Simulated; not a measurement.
**Li2SiPbS4 (database structure): how the settings move a single-point run**

Question: which choices in the input matter for Li2SiPbS4 (database structure)?

Method: reference: DFT r2SCAN, plane waves, PAW, scalar-relativistic, no spin polarisation.

## (1) The system as given

It takes space group I-42m (No. 121, tetragonal). Conventional cell: a = 6.548 Å, b = 6.548 Å, c = 7.837 Å, α = 90.00°, β = 90.00°, γ = 90.00°. Li (site symmetry -4) has 4 S at 2.49 Å as nearest neighbours. Around Pb (site symmetry -42m) lie 8 S at 3.12 to 3.22 Å. Si (site symmetry -42m) has 4 S at 2.15 Å as nearest neighbours. Around S (site symmetry m) lie 1 Si at 2.15 Å and 2 Li at 2.49 Å and 2 Pb at 3.12 to 3.22 Å.

Structure file:

```
CELL_PARAMETERS angstrom
-3.27404 3.27404 3.91827
3.27404 -3.27404 3.91827
3.27404 3.27404 -3.91827
ATOMIC_POSITIONS crystal
Li 0.75000 0.25000 0.50000
Li 0.25000 0.75000 0.50000
Pb 0.50000 0.50000 0.00000
Si 0.00000 0.00000 0.00000
S 0.34781 0.34781 0.38182
S 0.65219 0.03401 0.00000
S 0.96599 0.96599 0.61818
S 0.03401 0.65219 0.00000
```

## (2) Reference

Contents of input.yaml:

```yaml
crystal:
  lattice:
    - [-3.274035, 3.274035, 3.918273]
    - [3.274035, -3.274035, 3.918273]
    - [3.274035, 3.274035, -3.918273]
  atoms:
    - { symbol: Li, position: [0.75, 0.25, 0.5] }
    - { symbol: Li, position: [0.25, 0.75, 0.5] }
    - { symbol: Pb, position: [0.5, 0.5, 0.0] }
    - { symbol: Si, position: [0.0, 0.0, 0.0] }
    - { symbol: S, position: [0.34781, 0.34781, 0.38182] }
    - { symbol: S, position: [0.65219, 0.03401, 0.0] }
    - { symbol: S, position: [0.96599, 0.96599, 0.61818] }
    - { symbol: S, position: [0.03401, 0.65219, 0.0] }
  symmetry: { tolerance: 0.0003 }
kpoints:
  mp_grid: { grid: [4, 4, 4], shift: [0, 0, 0] }
magnetization:
  spin_polarized: false
scf:
  occupations: { method: fermi_dirac }
hamiltonian:
  pseudopotentials: { kind: paw }
  xc: r2scan
basis:
  ecutwfc: 500
output:
  forces: true
  stress: true
  eigenvalues: true
```

The run is started by

```console
$ dft run input.yaml --threads 1 --pin off --max-ram 2560MiB --backend cpu --events-out ev --progress --plain --runs-dir out
```

What it wrote, shortened:

```text
Warning: RAYON_NUM_THREADS=1 ignored (pool sized by the plan → 1); use --threads N
[...]
Pseudopotentials: kind: paw
Pseudopotential: Li, paw, valence charge 3, recommended cutoff 500 eV (meta_gga), Li.paw
Pseudopotential: Pb, paw, valence charge 14, recommended cutoff 500 eV (meta_gga), Pb.paw
Pseudopotential: Si, paw, valence charge 4, recommended cutoff 500 eV (meta_gga), Si.paw
Pseudopotential: S, paw, valence charge 6, recommended cutoff 500 eV (meta_gga), S.paw
Functional definition: r2SCAN
[...]
Crystal: 8 atoms, lattice volume = 168.005 Å³
Basis set: ecut = 500 eV, 4243 PW (Γ), exchange–correlation on 180×180×180 points (64 copies of the dense FFT grid, shifted against one another)
Bands: 32, of which v1, the nominal top of the filled ones, is band 24 counted from 1 (23 counted from 0)
Symmetry: 8 space group operations
Space group: I-42m (ITA 121), of the structure as read, at distance tolerance 1.7e-3 Å
k-points: 13 of 64 (time reversal used)
[...]
SCF iter   1: F=—  HF=-16602.085526 eV  |F-HF|=—  |Δ(HF+E_count)|=         —  Δρ=5.03e-3  dr2=3.60e-2  dr2_τ=4.51e-2  ethr=1.77e-3  ⟨swp⟩=8.2  Hψ=2189  notcnv=0
[...]
SCF iter   6: F=-16602.161263 eV  HF=-16602.161263 eV  |F-HF|=1.15e-8  |Δ(HF+E_count)|=   6.65e-7  Δρ=3.51e-6  dr2=2.58e-8  dr2_τ=6.06e-10  ethr=2.08e-10  ⟨swp⟩=10.9  Hψ=2114  notcnv=0
[...]
SCF converged after 6 iterations
Free energy (F): -16602.161263 eV
[...]
E sigma→0 (E₀):  -16602.161263 eV
Entropy (-TS):   -0.000001 eV (-0.000 meV/atom)
Fermi energy:    5.799418 eV
[...]
--- Forces (eV/Å), atoms counted from 1 ---
  atom   1  Li    -0.00000000     0.00000000     0.00000000
  atom   2  Li    -0.00000000     0.00000000    -0.00000000
  atom   3  Pb    -0.00000000     0.00000000    -0.00000000
  atom   4  Si    -0.00000000     0.00000000     0.00000000
  atom   5  S     -0.18130383    -0.18130383    -0.12783376
  atom   6  S     -0.18130383     0.18130383     0.12783376
  atom   7  S      0.18130383     0.18130383    -0.12783376
  atom   8  S      0.18130383    -0.18130383     0.12783376
[...]
--- Stress (GPa, compression-positive) ---
       -2.135368       0.000000       0.000000
        0.000000      -2.135368      -0.000000
       -0.000000      -0.000000      -1.557483
  P = ⅓ Tr σ = -1.9427 GPa (-19.427 kbar)
--- Band table (eV; the first three rows and the last of 13) ---
[...]
```

Run time: 11 s. Hardware: 1 thread of Arm Neoverse V2, shared host; peak memory 0.74 GiB.

## (3) Changing settings: mp_grid.grid [5, 5, 5], n_extra_bands 8, xc rpbe

input.yaml, as its differences from that of step 2:

```diff
@@ -16,3 +16,3 @@
 kpoints:
-  mp_grid: { grid: [4, 4, 4], shift: [0, 0, 0] }
+  mp_grid: { grid: [5, 5, 5], shift: [0, 0, 0] }
 magnetization:
@@ -21,5 +21,6 @@
   occupations: { method: fermi_dirac }
+  n_extra_bands: 8
 hamiltonian:
   pseudopotentials: { kind: paw }
-  xc: r2scan
+  xc: rpbe
 basis:
```

The run is started by

```console
$ dft run input.yaml --threads 1 --pin off --max-ram 2560MiB --backend cpu --events-out ev --progress --plain --runs-dir out
```

What it wrote, shortened:

```text
Warning: RAYON_NUM_THREADS=1 ignored (pool sized by the plan → 1); use --threads N
scf.n_extra_bands = 8 over 24 filled bands (N_el = 48.0): the run solves 32 bands
[...]
Pseudopotentials: kind: paw
Pseudopotential: Li, paw, valence charge 3, recommended cutoff 420 eV (normal), Li.paw
Pseudopotential: Pb, paw, valence charge 14, recommended cutoff 420 eV (normal), Pb.paw
Pseudopotential: Si, paw, valence charge 4, recommended cutoff 420 eV (normal), Si.paw
Pseudopotential: S, paw, valence charge 6, recommended cutoff 420 eV (normal), S.paw
Functional definition: RPBE
[...]
Crystal: 8 atoms, lattice volume = 168.005 Å³
Basis set: ecut = 500 eV, 4243 PW (Γ), exchange–correlation on 90×90×90 points (8 copies of the dense FFT grid, shifted against one another)
Bands: 32, of which v1, the nominal top of the filled ones, is band 24 counted from 1 (23 counted from 0)
Symmetry: 8 space group operations
[...]
SCF converged after 7 iterations
Free energy (F): -16601.158087 eV
[...]
E sigma→0 (E₀):  -16601.158086 eV
Entropy (-TS):   -0.000004 eV (-0.000 meV/atom)
Fermi energy:    5.963992 eV
[...]
--- Forces (eV/Å), atoms counted from 1 ---
  atom   1  Li    -0.00000000     0.00000000     0.00000000
  atom   2  Li    -0.00000000     0.00000000     0.00000000
  atom   3  Pb    -0.00000000     0.00000000     0.00000000
  atom   4  Si    -0.00000000     0.00000000     0.00000000
  atom   5  S     -0.05797210    -0.05797210    -0.00083286
  atom   6  S     -0.05797210     0.05797210     0.00083286
  atom   7  S      0.05797210     0.05797210    -0.00083286
  atom   8  S      0.05797210    -0.05797210     0.00083286
[...]
--- Stress (GPa, compression-positive) ---
        0.658907       0.000000       0.000000
        0.000000       0.658907      -0.000000
        0.000000      -0.000000       1.357899
  P = ⅓ Tr σ = 0.8919 GPa (8.919 kbar)
--- Band table (eV; the first three rows and the last of 18) ---
[...]
```

It took 8.8 s on 1 thread of Arm Neoverse V2, shared host; peak memory 0.43 GiB.

A change of functional puts the total energy on another scale; the pressure goes from -1.9 to 0.9 GPa, the gap on the mesh goes from 2.75 to 2.49 eV and the largest force goes from 0.29 to 0.08 eV/Å. The k-point mesh changed too.

## (4) Changed: scf.algorithm direct_min, ecutrho_ratio 12

input.yaml, as its differences from that of step 2:

```diff
@@ -21,2 +21,3 @@
   occupations: { method: fermi_dirac }
+  algorithm: direct_min
 hamiltonian:
@@ -26,2 +27,3 @@
   ecutwfc: 500
+  ecutrho_ratio: 12
 output:
```

The run is started by

```console
$ dft run input.yaml --threads 1 --pin off --max-ram 2560MiB --backend cpu --events-out ev --progress --plain --runs-dir out
```

What it wrote, shortened:

```text
Warning: RAYON_NUM_THREADS=1 ignored (pool sized by the plan → 1); use --threads N
[...]
Pseudopotentials: kind: paw
Pseudopotential: Li, paw, valence charge 3, recommended cutoff 500 eV (meta_gga), Li.paw
Pseudopotential: Pb, paw, valence charge 14, recommended cutoff 500 eV (meta_gga), Pb.paw
Pseudopotential: Si, paw, valence charge 4, recommended cutoff 500 eV (meta_gga), Si.paw
Pseudopotential: S, paw, valence charge 6, recommended cutoff 500 eV (meta_gga), S.paw
Functional definition: r2SCAN
[...]
Crystal: 8 atoms, lattice volume = 168.005 Å³
Basis set: ecut = 500 eV, 4243 PW (Γ), exchange–correlation on 320×320×320 points (64 copies of the dense FFT grid, shifted against one another)
Bands: 32, of which v1, the nominal top of the filled ones, is band 24 counted from 1 (23 counted from 0)
Symmetry: 8 space group operations
[...]
Free energy (F): -16602.161272 eV
[...]
E sigma→0 (E₀):  -16602.161271 eV
Entropy (-TS):   -0.000001 eV (-0.000 meV/atom)
Fermi energy:    5.799436 eV
[...]
--- Forces (eV/Å), atoms counted from 1 ---
  atom   1  Li    -0.00000000     0.00000000     0.00000000
  atom   2  Li    -0.00000000     0.00000000     0.00000000
  atom   3  Pb    -0.00000000    -0.00000000    -0.00000000
  atom   4  Si    -0.00000000     0.00000000     0.00000000
  atom   5  S     -0.18130412    -0.18130412    -0.12783536
  atom   6  S     -0.18130412     0.18130412     0.12783536
  atom   7  S      0.18130412     0.18130412    -0.12783536
  atom   8  S      0.18130412    -0.18130412     0.12783536
[...]
--- Stress (GPa, compression-positive) ---
       -2.135339       0.000000       0.000000
        0.000000      -2.135339      -0.000000
        0.000000      -0.000000      -1.557510
  P = ⅓ Tr σ = -1.9427 GPa (-19.427 kbar)
--- Band table (eV; the first three rows and the last of 13) ---
[...]
```

It took 84 s on 1 thread of Arm Neoverse V2, shared host; peak memory 1.9 GiB.

Changing the solver and numerical grids hardly moves the energy: 0.0 meV/atom. Cost: 5 SCF cycles against 6, 84 s against 11 s.

## (5) Variant: ecutwfc 33.1 Ry

input.yaml, as its differences from that of step 2:

```diff
@@ -25,3 +25,3 @@
 basis:
-  ecutwfc: 500
+  ecutwfc: "33.1 Ry"
 output:
```

The run is started by

```console
$ dft run input.yaml --threads 1 --pin off --max-ram 2560MiB --backend cpu --events-out ev --progress --plain --runs-dir out
```

What it wrote, shortened:

```text
Warning: basis.ecutwfc = 450.3484423711014 eV is below the records' recommended 500 eV, and the density's cutoff is lower with it unless basis.ecutrho_ratio is high enough to keep the records' density cutoff: compare with a run at a higher cutoff
Warning: RAYON_NUM_THREADS=1 ignored (pool sized by the plan → 1); use --threads N
[...]
Pseudopotentials: kind: paw
Pseudopotential: Li, paw, valence charge 3, recommended cutoff 500 eV (meta_gga), Li.paw
Pseudopotential: Pb, paw, valence charge 14, recommended cutoff 500 eV (meta_gga), Pb.paw
Pseudopotential: Si, paw, valence charge 4, recommended cutoff 500 eV (meta_gga), Si.paw
Pseudopotential: S, paw, valence charge 6, recommended cutoff 500 eV (meta_gga), S.paw
Functional definition: r2SCAN
[...]
Crystal: 8 atoms, lattice volume = 168.005 Å³
Basis set: ecut = 450.3484423711014 eV, 3665 PW (Γ), exchange–correlation on 180×180×180 points (64 copies of the dense FFT grid, shifted against one another)
[...]
SCF iter   6: F=-16602.158851 eV  HF=-16602.158851 eV  |F-HF|=1.14e-8  |Δ(HF+E_count)|=   6.66e-7  Δρ=3.51e-6  dr2=2.58e-8  dr2_τ=5.89e-10  ethr=2.08e-10  ⟨swp⟩=10.9  Hψ=2099  notcnv=0
[...]
SCF converged after 6 iterations
Free energy (F): -16602.158851 eV
[...]
E sigma→0 (E₀):  -16602.158851 eV
Entropy (-TS):   -0.000001 eV (-0.000 meV/atom)
Fermi energy:    5.799344 eV
[...]
--- Forces (eV/Å), atoms counted from 1 ---
  atom   1  Li    -0.00000000     0.00000000     0.00000000
  atom   2  Li    -0.00000000     0.00000000     0.00000000
  atom   3  Pb    -0.00000000     0.00000000     0.00000000
  atom   4  Si    -0.00000000    -0.00000000     0.00000000
  atom   5  S     -0.18138733    -0.18138733    -0.12794087
  atom   6  S     -0.18138733     0.18138733     0.12794087
  atom   7  S      0.18138733     0.18138733    -0.12794087
  atom   8  S      0.18138733    -0.18138733     0.12794087
[...]
--- Stress (GPa, compression-positive) ---
       -2.135357       0.000000       0.000000
        0.000000      -2.135357      -0.000000
        0.000000      -0.000000      -1.557784
  P = ⅓ Tr σ = -1.9428 GPa (-19.428 kbar)
--- Band table (eV; the first three rows and the last of 13) ---
[...]
```

Run time: 10 s. Hardware: 1 thread of Arm Neoverse V2, shared host; peak memory 0.73 GiB.

Changing the cutoff hardly moves the energy: +0.3 meV/atom.

## (6) A run with other settings

input.yaml, as its differences from that of step 2:

```diff
@@ -20,3 +20,4 @@
 scf:
-  occupations: { method: fermi_dirac }
+  occupations: { method: fixed }
+  max_iter: 60
 hamiltonian:
```

The run is started by

```console
$ dft run input.yaml --threads 1 --pin off --max-ram 2560MiB --backend cpu --events-out ev --progress --plain --runs-dir out
```

What it wrote, shortened:

```text
Warning: RAYON_NUM_THREADS=1 ignored (pool sized by the plan → 1); use --threads N
[...]
Pseudopotentials: kind: paw
Pseudopotential: Li, paw, valence charge 3, recommended cutoff 500 eV (meta_gga), Li.paw
Pseudopotential: Pb, paw, valence charge 14, recommended cutoff 500 eV (meta_gga), Pb.paw
Pseudopotential: Si, paw, valence charge 4, recommended cutoff 500 eV (meta_gga), Si.paw
Pseudopotential: S, paw, valence charge 6, recommended cutoff 500 eV (meta_gga), S.paw
Functional definition: r2SCAN
[...]
Crystal: 8 atoms, lattice volume = 168.005 Å³
Basis set: ecut = 500 eV, 4243 PW (Γ), exchange–correlation on 180×180×180 points (64 copies of the dense FFT grid, shifted against one another)
Bands: 32, of which v1, the nominal top of the filled ones, is band 24 counted from 1 (23 counted from 0)
Symmetry: 8 space group operations
[...]
SCF converged after 6 iterations
Free energy (F): -16602.161263 eV
[...]
E sigma→0 (E₀):  -16602.161263 eV
Fermi energy:    4.454581 eV
[...]
--- Forces (eV/Å), atoms counted from 1 ---
  atom   1  Li    -0.00000000     0.00000000    -0.00000000
  atom   2  Li    -0.00000000     0.00000000     0.00000000
  atom   3  Pb    -0.00000000     0.00000000     0.00000000
  atom   4  Si    -0.00000000     0.00000000     0.00000000
  atom   5  S     -0.18129200    -0.18129200    -0.12782323
  atom   6  S     -0.18129200     0.18129200     0.12782323
  atom   7  S      0.18129200     0.18129200    -0.12782323
  atom   8  S      0.18129200    -0.18129200     0.12782323
[...]
--- Stress (GPa, compression-positive) ---
       -2.135328      -0.000000       0.000000
       -0.000000      -2.135328      -0.000000
       -0.000000      -0.000000      -1.557398
  P = ⅓ Tr σ = -1.9427 GPa (-19.427 kbar)
--- Band table (eV; the first three rows and the last of 13) ---
[...]
```

Wall time 11 s (1 thread of Arm Neoverse V2, shared host); peak memory 0.73 GiB.

## (7) Checking the result

The run converged and reported no error. That alone doesn't make the input a sound one.

Fixed occupations are right only where a gap separates filled from empty bands at every k-point. This system has one (2.75 eV on the mesh), so they are sound here.

The occupations need no remedy; a run with other occupations serves as a check.

Changing the smearing leaves the energy as it was (0.0 meV/atom).

## (8) Side by side

| run | ending | energy change | pressure (GPa) | gap (eV) | force (eV/Å) | cycles | time |
| --- | --- | --- | --- | --- | --- | --- | --- |
| reference | converged | 0 | -1.9 | 2.75 | 0.29 | 6 | 11 s |
| 1: mp_grid.grid [5, 5, 5], n_extra_bands 8, xc rpbe | converged | not comparable | 0.9 | 2.49 | 0.08 | 7 | 8.8 s |
| 2: scf.algorithm direct_min, ecutrho_ratio 12 | converged | 0.0 meV/atom | -1.9 | 2.75 | 0.29 | 5 | 84 s |
| 3: ecutwfc 33.1 Ry | converged | +0.3 meV/atom | -1.9 | 2.75 | 0.29 | 6 | 10 s |
| 4: occupations.method fixed | converged | 0.0 meV/atom (σ→0) | -1.9 | 2.75 | 0.29 | 6 | 11 s |

Residual by cycle in the longest SCF loop of each run; runs are numbered as in the table. The quantity is the density residual dr2, in eV.

| cycle | reference | run 1 | run 2 | run 3 | run 4 |
| --- | --- | --- | --- | --- | --- |
| 1 | 0.036 | 0.00925 | 0.0318 | 0.036 | 0.0356 |
| 2 | 0.00958 | 0.00291 | 0.00501 | 0.00959 | 0.00958 |
| 3 | 5.3e-4 | 3.1e-4 | 1.1e-4 | 5.2e-4 | 4.6e-4 |
| 4 | 1.4e-5 | 3.4e-5 | 3.4e-7 | 1.4e-5 | 1.3e-5 |
| 5 | 6.3e-7 | 2.4e-6 | 2.6e-8 | 6.4e-7 | 5.9e-7 |
| 6 | 2.6e-8 | 1.1e-7 | - | 2.6e-8 | 3.4e-8 |
| 7 | - | 8.2e-9 | - | - | - |

**Reading.** Run 3 ran under the cutoff that the potentials recommend, as the log warns, so basis error is mixed into its values. Of the variants the dearest is «scf.algorithm direct_min, ecutrho_ratio 12» (84 s), the cheapest «mp_grid.grid [5, 5, 5], n_extra_bands 8, xc rpbe» (8.8 s), on a shared host. The gap of the reference lacks spin-orbit coupling, though the cell holds Pb.

The reference is no final answer either: spin-orbit coupling, which can shrink the gap with elements this heavy, is left out.

The gaps are Kohn-Sham values of a semilocal functional, not quasiparticle or optical gaps. Such gaps usually fall short of the measured ones; spin-orbit coupling, left out here, narrows gaps with Pb, so the two errors partly cancel.
